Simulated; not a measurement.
**NiO2: from the listed structure to its properties**

This session takes NiO2 and sets out to find the equilibrium cell, see whether it has a gap, which orbitals make up the states near it and how charge is shared and locate the band edges and the effective masses.

Computed with an electronic-structure code (DFT PBE+D3(BJ), scalar-relativistic, plane waves, PAW, unless a step's input says otherwise).

**1. The structure to begin with**

Symmetry: R-3m, No. 166, trigonal system. The conventional cell has a = 2.804 Å, b = 2.804 Å, c = 20.923 Å, α = 90.00°, β = 90.00°, γ = 120.00°. Ni (site symmetry -3m) is surrounded by 6 O at 1.88 Å. O (site symmetry 3m) has 3 Ni at 1.88 Å as nearest neighbours.

As a file:

```xyz
3
Lattice="1.4021 0.8095 6.9743 -1.4021 0.8095 6.9743 0.0000 -1.6190 6.9743" Properties=species:S:1:pos:R:3 pbc="T T T"
Ni    0.0000    0.0000    0.0000
O     0.0000    0.0000   12.9975
O     0.0000    0.0000    7.9254
```

Source of the structure: the Materials Project (structure only).

**2. Quick check of gap, pressure and forces**

Contents of input.yaml:

```yaml
crystal:
  lattice:
    - [1.4021288975, 0.8095194964, 6.9742947559]
    - [-1.4021288975, 0.8095194964, 6.9742947559]
    - [0.0, -1.6190389929, 6.9742947559]
  atoms:
    - { symbol: Ni, position: [0.0, 0.0, 0.0], spin: 2.0 }
    - { symbol: O, position: [0.621211, 0.621211, 0.621211] }
    - { symbol: O, position: [0.378789, 0.378789, 0.378789] }
basis:
  ecutwfc: 420
kpoints:
  mp_grid: { grid: [6, 6, 6] }
hamiltonian:
  xc: pbe
  dispersion: d3bj
scf:
  occupations: { method: gaussian, width: 0.1 }
  lower_state_search: "off"
output:
  forces: true
  stress: true
  eigenvalues: true
  populations: true
magnetization:
  spin_polarized: true
```

On the command line:

```sh
$ dft run input.yaml --threads 1 --pin off --max-ram 2560MiB --backend cpu --events-out ev --progress --plain --runs-dir out
```

Output (excerpt; [...] marks lines left out):

```text
Warning: RAYON_NUM_THREADS=1 ignored (pool sized by the plan → 1); use --threads N
[...]
Pseudopotentials: kind: paw
Pseudopotential: Ni, paw, valence charge 18, recommended cutoff 420 eV (normal), Ni.paw
Pseudopotential: O, paw, valence charge 6, recommended cutoff 420 eV (normal), O.paw
Functional definition: PBE
[...]
Crystal: 3 atoms, lattice volume = 47.497 Å³
Basis set: ecut = 420 eV, 941 PW (Γ), FFT grids on a1−a3, a2−a3, a3, exchange–correlation on 40×40×96 points (8 copies of the dense FFT grid, shifted against one another)
Bands: 20, of which v1, the nominal top of the filled ones, is band 15 counted from 1 (14 counted from 0)
Symmetry: 12 space group operations
Space group: R-3m (ITA 166), of the structure as read, at distance tolerance 3.6e-5 Å
Magnetic group: BNS 166.97 (UNI 1327), of the structure as read, at distance tolerance 3.6e-5 Å
[...]
WARN: the starting moments were not kept: the SCF closed with an absolute magnetisation of 1.6e-6 μB, where they sum to 2 μB in size (1 site). That is at most 0.1 of that sum. Measured as dr2_m measures the in/out step, that magnetisation stands 1.4e-12 eV from none, at or under the [...]
E sigma→0 (E₀):  -6972.100466 eV
Fermi energy:    2.623931 eV
[...]
--- Forces (eV/Å), atoms counted from 1 ---
  atom   1  Ni     0.00000000     0.00000000     0.00000000
  atom   2  O      0.00000000    -0.00000000     0.04236068
  atom   3  O      0.00000000     0.00000000    -0.04236068
[...]
--- Stress (GPa, compression-positive) ---
        0.344030       0.000000       0.000000
        0.000000       0.344030       0.000000
        0.000000       0.000000      -0.683930
  P = ⅓ Tr σ = 0.0014 GPa (0.014 kbar)
--- Band table (eV; the first three rows and the last of 64) ---
  k-point 0 ↑: bands = ["-102.1006", "-62.5287", "-62.5287", "-62.2640", "-17.3973", "-15.1392", "-3.3097", "-3.3097", "-3.3060", "-0.0097", "-0.0097", "0.7360", "1.0346", "1.0346", "1.8070", "4.3328", "4.3328", "8.8216", "12.3289", "12.4481"]
[...]
--- Löwdin populations: 3 sites ---
  site symbol       q [e]    m [muB]
     0     Ni     16.7328    -0.0000
     1      O      6.5747     0.0000
     2      O      6.5747     0.0000
  spilling = 0.003927 (of n_electrons = 30.000000)
```

Run time: 15 s. Hardware: 1 thread of Intel Xeon at 2.50GHz (Skylake/Cascade Lake), shared host; peak memory 0.35 GiB.

Site by site:

```
atom  Löwdin electrons
 Ni1             16.73
  O2              6.57
  O3              6.57
```

Read-out: pressure 0.0 GPa, largest force 0.04 eV/Å, gap on this mesh 1.45 eV. By this gap the next run takes a mesh of 12×12×12 and a smearing of 0.02 eV.

[end of part 1 of 4]
